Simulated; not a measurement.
# Ta2C: single points about a listed cell

A set of self-consistent runs on Ta2C under further strains and shifts, swapped elements, distortions that keep the symmetry, to map its energy surface near the listed cell.

Program: an electronic-structure code. Level of theory: DFT PBEsol, scalar-relativistic, plane waves, PAW. These are calculated values, not measurements.

1 further run of the same task is left out (set aside as unsound or not needed).

### Step 1. Starting point

The structure is trigonal, space group P-3m1 (No. 164). Conventional cell: a = 3.106 Å, b = 3.106 Å, c = 4.946 Å, α = 90.00°, β = 90.00°, γ = 120.00°. Ta (site symmetry 3m) has 3 C at 2.18 Å as nearest neighbours. C (site symmetry -3m) has 6 Ta at 2.18 Å as nearest neighbours.

As a file:

```cif
data_structure
_symmetry_space_group_name_H-M 'P 1'
_symmetry_Int_Tables_number 1
_cell_length_a 3.1059
_cell_length_b 3.1059
_cell_length_c 4.9464
_cell_angle_alpha 90.000
_cell_angle_beta 90.000
_cell_angle_gamma 120.000
_cell_volume 41.32
loop_
_atom_site_label
_atom_site_type_symbol
_atom_site_fract_x
_atom_site_fract_y
_atom_site_fract_z
_atom_site_occupancy
Ta1 Ta 0.33333 0.66667 0.25201 1
Ta2 Ta 0.66667 0.33333 0.74799 1
C1 C 0.00000 0.00000 0.00000 1
```

The structure comes from the Crystallography Open Database.

### Step 2. A distortion that keeps the symmetry

The change: strain xx, yy, zz, yz, xz, xy = +2.2, +2.2, +5.2, +0.0, +0.0, +0.0 %; atoms moved by 0.03 Å root mean square, at most 0.04 Å.

Input file input.yaml:

```yaml
crystal:
  lattice:
    - [3.1732987814, 0.0, 0.0]
    - [-1.5866493907, 2.7481573585, 0.0]
    - [0.0, 0.0, 5.20212888]
  atoms:
    - { symbol: Ta, position: [0.3333333333, 0.6666666667, 0.2445819016] }
    - { symbol: Ta, position: [0.6666666667, 0.3333333333, 0.7554180984] }
    - { symbol: C, position: [0.0, 0.0, 0.0] }
basis:
  ecutwfc: 420
kpoints:
  mp_grid: { grid: [15, 15, 8] }
hamiltonian:
  xc: pbesol
scf:
  occupations: { method: gaussian, width: 0.1 }
output:
  forces: true
  stress: true
  eigenvalues: true
```

Launch:

```bash
$ dft run input.yaml --threads 1 --pin off --max-ram 1331MiB --backend cpu --events-out ev --progress --plain --runs-dir out
```

Standard output, cut to the lines that bear on the results:

```text
Warning: RAYON_NUM_THREADS=1 ignored (pool sized by the plan → 1); use --threads N
[...]
Pseudopotentials: kind: paw
Pseudopotential: Ta, paw, valence charge 13, recommended cutoff 420 eV (normal), Ta.paw
Pseudopotential: C, paw, valence charge 4, recommended cutoff 420 eV (normal), C.paw
Functional definition: PBEsol
[...]
Crystal: 3 atoms, lattice volume = 45.366 Å³
Basis set: ecut = 420 eV, 893 PW (Γ), exchange–correlation on 48×48×72 points (8 copies of the dense FFT grid, shifted against one another)
Bands: 19, of which v1, the nominal top of the filled ones, is band 15 counted from 1 (14 counted from 0)
Symmetry: 12 space group operations
Space group: P-3m1 (ITA 164), of the structure as read, at distance tolerance 3.6e-5 Å
k-points: 192 of 1800
[...]
SCF iter   1: F=—  HF=-19861.304798 eV  |F-HF|=—  |Δ(HF+E_count)|=         —  Δρ=5.32e-3  dr2=1.34e-2  ethr=1.77e-3  ⟨swp⟩=5.1  Hψ=16410  notcnv=0
[...]
SCF iter   6: F=-19861.301647 eV  HF=-19861.301647 eV  |F-HF|=3.45e-9  |Δ(HF+E_count)|=   7.25e-8  Δρ=6.36e-6  dr2=1.35e-8  ethr=3.33e-10  ⟨swp⟩=5.6  Hψ=15974  notcnv=0
[...]
SCF converged after 6 iterations
Free energy (F): -19861.301647 eV
[...]
E sigma→0 (E₀):  -19861.299671 eV
Entropy (-TS):   -0.003953 eV (-1.318 meV/atom)
Fermi energy:    16.515513 eV
[...]
--- Forces (eV/Å), atoms counted from 1 ---
  atom   1  Ta     0.00000000     0.00000000     0.01191685
  atom   2  Ta    -0.00000000    -0.00000000    -0.01191685
  atom   3  C     -0.00000000    -0.00000000     0.00000000
[...]
--- Stress (GPa, compression-positive) ---
      -19.582726       0.000000      -0.000000
        0.000000     -19.582726       0.000000
       -0.000000      -0.000000     -27.290918
  P = ⅓ Tr σ = -22.1521 GPa (-221.521 kbar)
--- Band table (eV; the first three rows and the last of 192) ---
  k-point 0: bands = ["-51.5732", "-51.5340", "-18.3586", "-17.8619", "-17.8619", "-17.7915", "-17.7915", "-17.7592", "3.8551", "9.9471", "13.0618", "13.0618", "13.3388", "16.2773", "16.8937", "16.8937", "17.6888", "17.6888", "18.8243"]
[...]
```

Wall time 5.3 s (1 thread of an x86-64 CPU, shared host); peak memory 0.5 GiB.

### Step 3. Changing settings: mp_grid.shift [0.5, 0.5, 0.5]

Changes to input.yaml since step 2:

```diff
@@ -12,3 +12,3 @@
 kpoints:
-  mp_grid: { grid: [15, 15, 8] }
+  mp_grid: { grid: [15, 15, 8], shift: [0.5, 0.5, 0.5] }
 hamiltonian:
@@ -19,3 +19,3 @@
   forces: true
+  eigenvalues: true
   stress: true
-  eigenvalues: true
```

Launch:

```bash
$ dft run input.yaml --threads 1 --pin off --max-ram 1331MiB --backend cpu --events-out ev --progress --plain --runs-dir out
```

Standard output, cut to the lines that bear on the results:

```text
Warning: crystal.symmetry: narrowed to the stabiliser of the k-point mesh — unitary ops 12 → 4; excluded 8 operations that carry a point of the 15×15×8 mesh (shift [0.5, 0.5, 0.5]) off the mesh (the run samples exactly the mesh kpoints.mp_grid names, as under crystal.symmetry.detect: [...]
Warning: RAYON_NUM_THREADS=1 ignored (pool sized by the plan → 1); use --threads N
[...]
[... 4 set-up lines as earlier in the session ...]
[...]
Crystal: 3 atoms, lattice volume = 45.366 Å³
Basis set: ecut = 420 eV, 893 PW (Γ), exchange–correlation on 48×48×72 points (8 copies of the dense FFT grid, shifted against one another)
Bands: 19, of which v1, the nominal top of the filled ones, is band 15 counted from 1 (14 counted from 0)
Symmetry: 4 space group operations
k-points: 480 of 1800
[...]
SCF iter   1: F=—  HF=-19861.306060 eV  |F-HF|=—  |Δ(HF+E_count)|=         —  Δρ=5.33e-3  dr2=1.34e-2  ethr=1.77e-3  ⟨swp⟩=5.0  Hψ=40914  notcnv=0
[...]
SCF iter   6: F=-19861.302883 eV  HF=-19861.302883 eV  |F-HF|=3.80e-9  |Δ(HF+E_count)|=   7.59e-8  Δρ=6.52e-6  dr2=1.42e-8  ethr=3.33e-10  ⟨swp⟩=5.8  Hψ=39979  notcnv=0
[...]
SCF converged after 6 iterations
Free energy (F): -19861.302883 eV
[...]
E sigma→0 (E₀):  -19861.301353 eV
Entropy (-TS):   -0.003061 eV (-1.020 meV/atom)
Fermi energy:    16.491366 eV
[...]
--- Forces (eV/Å), atoms counted from 1 ---
  atom   1  Ta    -0.01103793     0.00637275     0.00310579
  atom   2  Ta     0.01103793    -0.00637275    -0.00310579
  atom   3  C      0.00000000     0.00000000     0.00000000
[...]
--- Stress (GPa, compression-positive) ---
      -19.612695      -0.027206       0.016694
       -0.027206     -19.644109      -0.009638
        0.016694      -0.009638     -27.206659
  P = ⅓ Tr σ = -22.1545 GPa (-221.545 kbar)
--- Band table (eV; the first three rows and the last of 480) ---
  k-point 0: bands = ["-51.5730", "-51.5351", "-18.3482", "-17.8779", "-17.8682", "-17.8088", "-17.7954", "-17.7669", "3.9223", "10.0060", "12.6517", "13.0659", "13.6741", "16.2975", "16.6486", "16.9427", "17.4883", "17.6408", "18.9517"]
[...]
```

Wall time 12 s (1 thread of an x86-64 CPU, shared host); peak memory 0.68 GiB.

| run | ending | energy change | pressure (GPa) | gap (eV) | force (eV/Å) | cycles | time |
| --- | --- | --- | --- | --- | --- | --- | --- |
| step 2 | converged | 0 | -22.2 | 0.00 | 0.01 | 6 | 5.3 s |
| variant | converged | -0.4 meV/atom | -22.2 | 0.00 | 0.01 | 6 | 12 s |

Changing the k-point mesh hardly moves the energy: -0.4 meV/atom. Cost: 12 s against 5.3 s.

### Step 4. A distortion that keeps the symmetry

Against the listed cell: strain xx, yy, zz, yz, xz, xy = +4.0, +4.0, +2.5, +0.0, +0.0, +0.0 %; atoms moved by 0.25 Å root mean square, at most 0.31 Å.

Input file input.yaml:

```yaml
crystal:
  lattice:
    - [3.2312238301, 0.0, 0.0]
    - [-1.615611915, 2.7983219222, 0.0]
    - [0.0, 0.0, 5.07179124]
  atoms:
    - { symbol: Ta, position: [0.3333333333, 0.6666666667, 0.1901091796] }
    - { symbol: Ta, position: [0.6666666667, 0.3333333333, 0.8098908204] }
    - { symbol: C, position: [0.0, 0.0, 0.0] }
basis:
  ecutwfc: 420
kpoints:
  mp_grid: { grid: [15, 15, 8] }
hamiltonian:
  xc: pbesol
scf:
  occupations: { method: gaussian, width: 0.1 }
output:
  forces: true
  stress: true
  eigenvalues: true
  write_density: true
  write_potential: true
  elf: true
  volumetric_format: npy
```

Launch:

```bash
$ dft run input.yaml --threads 1 --pin off --max-ram 1331MiB --backend cpu --events-out ev --progress --plain --runs-dir out
```

Standard output:

```text
Warning: RAYON_NUM_THREADS=1 ignored (pool sized by the plan → 1); use --threads N
Engine: dft, x86_64-unknown-linux-gnu
[... 4 set-up lines as earlier in the session ...]
  exchange = pbesol_x
  correlation = pbesol_c
Crystal: 3 atoms, lattice volume = 45.859 Å³
Basis set: ecut = 420 eV, 905 PW (Γ), exchange–correlation on 48×48×72 points (8 copies of the dense FFT grid, shifted against one another)
Bands: 19, of which v1, the nominal top of the filled ones, is band 15 counted from 1 (14 counted from 0)
[... 2 set-up lines as earlier in the session ...]
k-points: 192 of 1800
Non-local potential: Ta, projectors of the file, l = 0: 3, l = 1: 2, l = 2: 2, l = 3: 1
Non-local potential: C, projectors of the file, l = 0: 2, l = 1: 2, l = 2: 1
PAW form: soft (Blöchl's): semilocal exchange-correlation on the pseudo side does not see the compensation charge
PAW frozen core: Ta, regenerated for the run's functional, and the local potential with it (the file was generated under x = pbe(κ = 0.804, μ = 0.2195149727645171), c = pbe(β = 0.06672455060314922))
PAW frozen core: C, regenerated for the run's functional, and the local potential with it (the file was generated under x = pbe(κ = 0.804, μ = 0.2195149727645171), c = pbe(β = 0.06672455060314922))
PAW one-centre angular grid: Ta, 590 points (default); XC on 64 Gauss nodes
PAW one-centre angular grid: C, 110 points (default); XC on 64 Gauss nodes
Initial density: superposition of atomic densities (neutral atoms: chi_scale 0, normalization atom), corrected by the library's trained network
Initial wavefunctions: pseudopotential atomic-orbital guess
Functional: x = pbesol(κ = 0.804, μ = 0.12345679012345678), c = pbesol(β = 0.046)
SCF iter   1: F=—  HF=-19859.896684 eV  |F-HF|=—  |Δ(HF+E_count)|=         —  Δρ=6.02e-3  dr2=1.21e-2  ethr=1.77e-3  ⟨swp⟩=5.9  Hψ=17707  notcnv=0
preconditioner: auto → Kerker (q_TF=auto, 2.542 Å⁻¹)  [metal: Δε(μ)=0.046 eV  Ē_g=7.218 eV  σ=0.100 eV  W_gap=0.25  n_scr=10 (ndim 8)  ℏωp=20.5 eV  f_vac=0.000  D(μ)=0.49/eV (n_scr^D=2)]
SCF iter   2: F=—  HF=-19859.895116 eV  |F-HF|=—  |Δ(HF+E_count)|=   1.57e-3  Δρ=3.57e-3  dr2=5.24e-3  ethr=4.05e-5  ⟨swp⟩=1.1  Hψ=5208  notcnv=0
SCF iter   3: F=—  HF=-19859.894018 eV  |F-HF|=—  |Δ(HF+E_count)|=   1.10e-3  Δρ=5.32e-4  dr2=1.42e-4  ethr=1.75e-5  ⟨swp⟩=2.5  Hψ=5271  notcnv=0
SCF iter   4: F=—  HF=-19859.893982 eV  |F-HF|=—  |Δ(HF+E_count)|=   3.54e-5  Δρ=1.48e-4  dr2=1.61e-5  ethr=4.74e-7  ⟨swp⟩=2.4  Hψ=5204  notcnv=0
SCF iter   5: F=—  HF=-19859.893986 eV  |F-HF|=—  |Δ(HF+E_count)|=   4.11e-6  Δρ=4.61e-5  dr2=1.06e-6  ethr=5.36e-8  ⟨swp⟩=2.0  Hψ=4982  notcnv=0
SCF iter   6: F=-19859.893986 eV  HF=-19859.893986 eV  |F-HF|=7.95e-9  |Δ(HF+E_count)|=   1.59e-7  Δρ=1.25e-5  dr2=6.51e-8  ethr=3.33e-10  ⟨swp⟩=8.6  Hψ=26563  notcnv=0
SCF 1 converged in 6 iterations: F = -19859.893986 eV  dr2 = 6.51e-8
SCF converged after 6 iterations
Free energy (F): -19859.893986 eV
Harris-Foulkes:  -19859.893986 eV  (|F-HF|=7.95e-9)
Internal energy: -19859.891494 eV  (E = F + TS)
E sigma→0 (E₀):  -19859.892740 eV
Entropy (-TS):   -0.002493 eV (-0.831 meV/atom)
Fermi energy:    16.141854 eV
--- Per-component energies (eV) ---
  E_band       = -264.345569
  E_kinetic    = 828.843357
  E_local      = -1777.175763  (includes V_loc(G=0)·N_el)
  E_nonlocal   = 63.494638
  E_hartree    = 664.764584
  E_xc         = -483.891066
  E_vxc        = -469.736966  (∫ρ·V_xc dr)
  E_paw        = -16641.977373  (= ΣΔE_a)
  E_vpaw       = -239.298398  (= ΣTr[D̂ρ^β])
  E_aug_tail   = 0.000262  (compensation charges beyond the density's cutoff)
  E_ewald      = -2514.398525
  E_core_change = 0.448393  (= ΣΔE_core)
  E_smearing   = -0.002493  (= −TS)
  E_closure    = -0.000000  (closes the sum)
  Σ components = -19859.893986   (vs F -19859.893986, Δ=0.00e0)
--- Forces (eV/Å), atoms counted from 1 ---
  atom   1  Ta     0.00000000     0.00000000     5.06413762
  atom   2  Ta    -0.00000000    -0.00000000    -5.06413762
  atom   3  C      0.00000000     0.00000000     0.00000000
  max |Σ_I F_I| component: 1.85e-17 eV/Å
--- Stress (GPa, compression-positive) ---
       12.208966       0.000000      -0.000000
        0.000000      12.208966      -0.000000
       -0.000000      -0.000000      11.058094
  P = ⅓ Tr σ = 11.8253 GPa (118.253 kbar)
--- Band table (eV; the first three rows and the last of 192) ---
  k-point 0: bands = ["-51.6530", "-51.4727", "-18.8491", "-18.1556", "-18.1556", "-17.8373", "-17.8373", "-17.7029", "3.2022", "9.0020", "10.5236", "10.5236", "13.3720", "15.0685", "15.0685", "18.2059", "18.2059", "18.4205", "19.6031"]
  k-point 1: bands = ["-51.6527", "-51.4730", "-18.8411", "-18.1548", "-18.1548", "-17.8381", "-17.8381", "-17.7126", "3.2292", "8.9705", "10.5168", "10.5168", "13.4132", "15.0466", "15.0466", "18.2726", "18.2726", "18.3398", "19.6451"]
  k-point 2: bands = ["-51.6520", "-51.4738", "-18.8211", "-18.1530", "-18.1530", "-17.8400", "-17.8400", "-17.7366", "3.2957", "8.8926", "10.5003", "10.5003", "13.5215", "14.9935", "14.9935", "18.1805", "18.4538", "18.4538", "19.5169"]
  k-point 191: bands = ["-51.5371", "-51.5371", "-18.7210", "-18.7210", "-18.6812", "-17.9857", "-17.7685", "-17.7685", "4.6509", "10.7035", "10.7035", "12.1976", "14.8536", "14.8536", "15.4006", "17.0329", "17.1118", "17.1118", "21.3141"]
```

Run time: 7.5 s. Hardware: 1 thread of an x86-64 CPU, shared host; peak memory 0.51 GiB.

Density in a lattice plane of the grid's cell (edges 3.23 and 5.07 Å, at 0.000 of the third edge), which holds C.

Ten even steps from '0' (0.08 e/Å³) to '9' (1.80 e/Å³):
```
9986422222224689
7754322222223457
4332222333222233
1111112343211111
0000112232211000
0000001111100000
0000000000000000
0000000000000000
0000000000000000
0000000000000000
0000000000000000
0000000000000000
0000000000000000
0000001111100000
0000112232211000
1111112343211111
4332222333222233
7754322222223457
9986422222224689
9996432222234699
```
Columns run along the first of these edges and rows up along the second, over one cell in 16 and 20 even steps from the bottom left corner. Atoms in the plane (fractional): C at (0.00, 0.00).

ELF in the same plane.

Values, 12 rows by 8 columns:
```
0.53 0.72 0.59 0.26 0.24 0.26 0.59 0.72
0.75 0.66 0.29 0.21 0.31 0.20 0.29 0.66
0.49 0.36 0.16 0.18 0.27 0.18 0.17 0.37
0.29 0.25 0.18 0.14 0.15 0.14 0.18 0.25
0.28 0.30 0.30 0.27 0.26 0.27 0.30 0.30
0.31 0.34 0.40 0.44 0.45 0.44 0.40 0.34
0.28 0.30 0.30 0.27 0.26 0.27 0.30 0.30
0.29 0.25 0.18 0.14 0.15 0.14 0.18 0.25
0.49 0.37 0.17 0.18 0.27 0.18 0.16 0.36
0.75 0.66 0.29 0.20 0.31 0.21 0.29 0.66
0.53 0.72 0.59 0.26 0.24 0.26 0.59 0.72
0.01 0.50 0.71 0.41 0.32 0.41 0.71 0.50
```
Columns run along the first of these edges and rows up along the second, over one cell in 8 and 12 even steps from the bottom left corner. Atoms in the plane (fractional): C at (0.00, 0.00).

Both are smooth fields of the valence electrons: close to the nuclei they are not physical.

Outside the cores ELF peaks at 0.78 beside C, off the lines to its neighbours, 0.8 Å from C; 0.77 in the shell around C, 0.7 Å from C; 0.62 between the atoms, 2.0 Å from Ta.

### Step 5. Changing settings: xc pbe, mixing.algorithm msr1, mixing.beta 0.2, mixing.ndim 4, ecutwfc left out

Changes to input.yaml since step 4:

```diff
@@ -9,4 +9,2 @@
     - { symbol: C, position: [0.0, 0.0, 0.0] }
-basis:
-  ecutwfc: 420
 kpoints:
@@ -14,12 +12,9 @@
 hamiltonian:
-  xc: pbesol
+  xc: pbe
 scf:
   occupations: { method: gaussian, width: 0.1 }
+  mixing: { algorithm: msr1, beta: 0.2, ndim: 4 }
 output:
   forces: true
+  eigenvalues: true
   stress: true
-  eigenvalues: true
-  write_density: true
-  write_potential: true
-  elf: true
-  volumetric_format: npy
```

Launch:

```bash
$ dft run input.yaml --threads 1 --pin off --max-ram 1331MiB --backend cpu --events-out ev --progress --plain --runs-dir out
```

Standard output, cut to the lines that bear on the results:

```text
Warning: RAYON_NUM_THREADS=1 ignored (pool sized by the plan → 1); use --threads N
[...]
[... 3 set-up lines as earlier in the session ...]
Functional definition: PBE
[...]
Crystal: 3 atoms, lattice volume = 45.859 Å³
Basis set: ecut = 420 eV, 905 PW (Γ), exchange–correlation on 48×48×72 points (8 copies of the dense FFT grid, shifted against one another)
Bands: 19, of which v1, the nominal top of the filled ones, is band 15 counted from 1 (14 counted from 0)
[... 2 set-up lines as earlier in the session ...]
k-points: 192 of 1800
[...]
SCF iter   1: F=—  HF=-20115.488421 eV  |F-HF|=—  |Δ(HF+E_count)|=         —  Δρ=7.26e-3  dr2=2.64e-2  ethr=1.77e-3  ⟨swp⟩=5.9  Hψ=17706  notcnv=0
[...]
SCF iter   7: F=-20115.483503 eV  HF=-20115.483503 eV  |F-HF|=5.48e-9  |Δ(HF+E_count)|=   2.23e-8  Δρ=6.23e-6  dr2=1.99e-8  ethr=3.33e-10  ⟨swp⟩=6.0  Hψ=14977  notcnv=0
[...]
SCF converged after 7 iterations
Free energy (F): -20115.483503 eV
[...]
E sigma→0 (E₀):  -20115.482271 eV
Entropy (-TS):   -0.002464 eV (-0.821 meV/atom)
Fermi energy:    16.306505 eV
[...]
--- Forces (eV/Å), atoms counted from 1 ---
  atom   1  Ta     0.00000000     0.00000000     5.54171777
  atom   2  Ta    -0.00000000    -0.00000000    -5.54171777
  atom   3  C      0.00000000    -0.00000000     0.00000000
[...]
--- Stress (GPa, compression-positive) ---
       18.884991       0.000000      -0.000000
        0.000000      18.884991      -0.000000
       -0.000000      -0.000000      16.366570
  P = ⅓ Tr σ = 18.0455 GPa (180.455 kbar)
--- Band table (eV; the first three rows and the last of 192) ---
  k-point 0: bands = ["-51.5353", "-51.3559", "-18.7297", "-18.0382", "-18.0382", "-17.7218", "-17.7218", "-17.5899", "3.3089", "9.1674", "10.6761", "10.6761", "13.5018", "15.2426", "15.2426", "18.3818", "18.3818", "18.5951", "19.7529"]
[...]
```

Run time: 5.8 s. Hardware: 1 thread of an x86-64 CPU, shared host; peak memory 0.51 GiB.

| run | ending | energy change | pressure (GPa) | gap (eV) | force (eV/Å) | cycles | time |
| --- | --- | --- | --- | --- | --- | --- | --- |
| step 4 | converged | - | 11.8 | 0.00 | 5.06 | 6 | 7.5 s |
| variant | converged | not comparable | 18.0 | 0.00 | 5.54 | 7 | 5.8 s |

Total energies don't compare across a change of functional; the pressure goes from 11.8 to 18.0 GPa and the largest force goes from 5.06 to 5.54 eV/Å. At this fixed cell a higher pressure means that this functional prefers a larger volume than the reference.

### Step 6. Substitution of an element, cell strained: Ta → Ir, first probe

Against the listed cell: Ir takes all sites of Ta, and lengths are scaled by 0.916 as a first guess of the size; strain xx, yy, zz, yz, xz, xy = +3.3, +3.3, +3.3, +0.0, +0.0, +0.0 %.

Input file input.yaml:

```yaml
crystal:
  lattice:
    - [2.9400293003, 0.0, 0.0]
    - [-1.4700146501, 2.5461400619, 0.0]
    - [0.0, 0.0, 4.6822362238]
  atoms:
    - { symbol: Ir, position: [0.3333333333, 0.6666666667, 0.25201] }
    - { symbol: Ir, position: [0.6666666667, 0.3333333333, 0.74799] }
    - { symbol: C, position: [0.0, 0.0, 0.0] }
basis:
  ecutwfc: 420
kpoints:
  mp_grid: { grid: [9, 9, 4] }
hamiltonian:
  xc: pbesol
scf:
  occupations: { method: gaussian, width: 0.1 }
output:
  forces: true
  stress: true
  eigenvalues: true
```

Launch:

```bash
$ dft run input.yaml --threads 1 --pin off --max-ram 1331MiB --backend cpu --events-out ev --progress --plain --runs-dir out
```

Standard output, cut to the lines that bear on the results:

```text
Warning: RAYON_NUM_THREADS=1 ignored (pool sized by the plan → 1); use --threads N
[...]
[... 1 set-up line as earlier in the session ...]
Pseudopotential: Ir, paw, valence charge 17, recommended cutoff 420 eV (normal), Ir.paw
[... 2 set-up lines as earlier in the session ...]
[...]
Crystal: 3 atoms, lattice volume = 35.050 Å³
Basis set: ecut = 420 eV, 687 PW (Γ), exchange–correlation on 40×40×64 points (8 copies of the dense FFT grid, shifted against one another)
Bands: 23, of which v1, the nominal top of the filled ones, is band 19 counted from 1 (18 counted from 0)
[... 1 set-up line as earlier in the session ...]
Space group: P-3m1 (ITA 164), of the structure as read, at distance tolerance 3.3e-5 Å
k-points: 43 of 324
[...]
SCF iter   1: F=—  HF=-23842.267540 eV  |F-HF|=—  |Δ(HF+E_count)|=         —  Δρ=1.05e-2  dr2=2.33e-2  ethr=1.77e-3  ⟨swp⟩=4.9  Hψ=3752  notcnv=0
[...]
SCF iter   6: F=-23842.262452 eV  HF=-23842.262452 eV  |F-HF|=8.55e-10  |Δ(HF+E_count)|=   1.13e-8  Δρ=3.25e-6  dr2=2.58e-9  ethr=2.63e-10  ⟨swp⟩=4.6  Hψ=3527  notcnv=0
[...]
SCF converged after 6 iterations
Free energy (F): -23842.262452 eV
[...]
E sigma→0 (E₀):  -23842.256596 eV
Entropy (-TS):   -0.011712 eV (-3.904 meV/atom)
Fermi energy:    22.990327 eV
[...]
--- Forces (eV/Å), atoms counted from 1 ---
  atom   1  Ir     0.00000000     0.00000000     1.05233599
  atom   2  Ir    -0.00000000    -0.00000000    -1.05233599
  atom   3  C     -0.00000000     0.00000000     0.00000000
[...]
--- Stress (GPa, compression-positive) ---
        6.452287      -0.000000      -0.000000
       -0.000000       6.452287      -0.000000
       -0.000000      -0.000000      11.860059
  P = ⅓ Tr σ = 8.2549 GPa (82.549 kbar)
--- Band table (eV; the first three rows and the last of 43) ---
[... band rows left out ...]
[...]
```

Run time: 1.3 s. Hardware: 1 thread of an x86-64 CPU, shared host; peak memory 0.41 GiB.

[end of part 1 of 2]
